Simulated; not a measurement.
# Molecular dynamics of Cs11Br8O2, charge -1

The input (input.yaml):

```yaml
crystal:
  lattice:
    - [6.883498, 3.974189, 5.831196]
    - [-6.883498, 3.974189, 5.831196]
    - [0.0, -7.948379, 5.831196]
  atoms:
    - { symbol: Cs, position: [0.0585442, 0.7202163, 0.9326064] }
    - { symbol: Cs, position: [0.4414558, 0.5673936, 0.7797837] }
    - { symbol: Cs, position: [0.2202163, 0.5585442, 0.4326065] }
    - { symbol: Cs, position: [0.0673936, 0.9414558, 0.2797837] }
    - { symbol: Cs, position: [0.4326064, 0.2202163, 0.5585442] }
    - { symbol: Cs, position: [0.5673935, 0.7797837, 0.4414558] }
    - { symbol: Cs, position: [0.7797837, 0.4414558, 0.5673936] }
    - { symbol: Cs, position: [0.9326064, 0.0585442, 0.7202163] }
    - { symbol: Cs, position: [0.5585442, 0.4326064, 0.2202163] }
    - { symbol: Cs, position: [0.7202163, 0.9326064, 0.0585442] }
    - { symbol: Cs, position: [0.9414558, 0.2797837, 0.0673936] }
    - { symbol: Br, position: [0.127576, 0.372424, 0.75] }
    - { symbol: Br, position: [0.25, 0.872424, 0.627576] }
    - { symbol: Br, position: [0.627576, 0.25, 0.872424] }
    - { symbol: Br, position: [0.75, 0.75, 0.75] }
    - { symbol: Br, position: [0.25, 0.25, 0.25] }
    - { symbol: Br, position: [0.372424, 0.75, 0.127576] }
    - { symbol: Br, position: [0.75, 0.127576, 0.372424] }
    - { symbol: Br, position: [0.872424, 0.627576, 0.25] }
    - { symbol: O, position: [0.0, 0.0, 0.0] }
    - { symbol: O, position: [0.5, 0.5, 0.5] }
total_charge: -1
basis:
  ecutwfc: 420.0
kpoints:
  mp_grid: { grid: [1, 1, 1] }
hamiltonian:
  xc: pbe
scf:
  occupations: { method: fermi_dirac, width: 0.05 }
  lower_state_search: "off"
md:
  timestep: 1
  n_steps: 160
  ensemble: nvt_langevin
  temperature: 1200.0
  initial_velocities: maxwell_boltzmann
  seed: 924507
  friction: 0.05
```

Run as:

```bash
$ dft run input.yaml --threads 2 --pin off --max-ram 5120MiB --backend cpu --events-out ev --progress --plain --runs-dir out
```

It starts from an unrelaxed structure (largest force component 0.59 eV/Å).

Output, in part (step lines):

```
md step     0: t =     0.00 fs  T =  1142.9 K  F+E_penalty+E_count = -85802.34545051 eV  E_kin = 3.102240 eV  (10 SCF iters)
md step     1: t =     1.00 fs  T =  1219.2 K  F+E_penalty+E_count = -85802.33244139 eV  E_kin = 3.309543 eV  (7 SCF iters)
md step     2: t =     2.00 fs  T =  1201.4 K  F+E_penalty+E_count = -85802.32314810 eV  E_kin = 3.261117 eV  (7 SCF iters)
md step     3: t =     3.00 fs  T =  1097.0 K  F+E_penalty+E_count = -85802.31861141 eV  E_kin = 2.977763 eV  (7 SCF iters)
md step     4: t =     4.00 fs  T =  1202.9 K  F+E_penalty+E_count = -85802.31425701 eV  E_kin = 3.265120 eV  (8 SCF iters)
md step     5: t =     5.00 fs  T =  1318.8 K  F+E_penalty+E_count = -85802.30845709 eV  E_kin = 3.579938 eV  (6 SCF iters)
md step     6: t =     6.00 fs  T =  1375.6 K  F+E_penalty+E_count = -85802.30308705 eV  E_kin = 3.734059 eV  (5 SCF iters)
md step     7: t =     7.00 fs  T =  1386.3 K  F+E_penalty+E_count = -85802.29910350 eV  E_kin = 3.762964 eV  (5 SCF iters)
[... lines left out ...]
md step   160: t =   160.00 fs  T =  1193.9 K  F+E_penalty+E_count = -85801.59425874 eV  E_kin = 3.240792 eV  (8 SCF iters)
```

The steps, from the saved trajectory:

| time (fs) | T (K) | potential energy less start (eV) |
| --- | --- | --- |
| 0.0 | 1143 | 0.000 |
| 5.0 | 1319 | 0.037 |
| 10.0 | 1462 | 0.055 |
| 15.0 | 1040 | 0.072 |
| 20.0 | 877 | 0.111 |
| 25.0 | 902 | 0.138 |
| 30.0 | 865 | 0.157 |
| 35.0 | 1009 | 0.171 |
| 40.0 | 850 | 0.178 |
| 45.0 | 818 | 0.181 |
| 50.0 | 1060 | 0.189 |
| 55.0 | 980 | 0.199 |
| 60.0 | 847 | 0.214 |
| 65.0 | 1104 | 0.224 |
| 70.0 | 1020 | 0.190 |
| 75.0 | 1032 | 0.167 |
| 80.0 | 1028 | 0.179 |
| 85.0 | 846 | 0.191 |
| 90.0 | 1082 | 0.200 |
| 95.0 | 896 | 0.206 |
| 100.0 | 1025 | 0.215 |
| 105.0 | 945 | 0.211 |
| 110.0 | 977 | 0.230 |
| 115.0 | 932 | 0.214 |
| 120.0 | 1148 | 0.211 |
| 125.0 | 1083 | 0.282 |
| 130.0 | 971 | 0.382 |
| 135.0 | 984 | 0.482 |
| 140.0 | 1131 | 0.552 |
| 145.0 | 1296 | 0.611 |
| 150.0 | 1137 | 0.658 |
| 155.0 | 1228 | 0.691 |
| 160.0 | 1194 | 0.751 |

All steps were run. The mean temperature of the second half is 13 % below the set value. A run of 0.16 ps of so small a system gives no equilibrium averages. Limits of this set-up: coarse k mesh, charged cell in a uniform background, uncorrected.

Mean squared displacements from the first frame to the last, about the centre of mass: Cs 0.05 Å², Br 0.10 Å², O 0.17 Å².

Last frame:

```xyz
21
Lattice="6.8835 3.9742 5.8312 -6.8835 3.9742 5.8312 0.0000 -7.9484 5.8312" Properties=species:S:1:pos:R:3
Cs -4.121 -4.166 9.873
Cs -0.726 -2.293 10.347
Cs -2.266 -0.402 6.983
Cs -6.023 2.054 7.519
Cs 1.663 -1.954 6.919
Cs -1.520 1.798 10.587
Cs 2.474 0.218 10.358
Cs 6.096 -1.800 9.960
Cs 0.902 2.067 7.236
Cs -1.397 5.833 9.965
Cs 4.759 4.306 7.663
Br -1.506 -3.966 7.396
Br -4.079 -0.491 10.345
Br 2.644 -3.174 10.327
Br -0.004 -0.114 13.431
Br 0.042 0.000 4.325
Br -2.253 3.290 6.995
Br 4.103 0.788 7.075
Br 1.935 4.316 10.326
O -0.342 0.047 -0.213
O -0.052 0.188 8.601
```

Run time: 11 min on 2 threads of Intel(R) Xeon(R) Platinum 8259CL CPU @ 2.50GHz (Skylake/Cascade Lake), with other jobs on the host, peak memory 0.93 GiB.
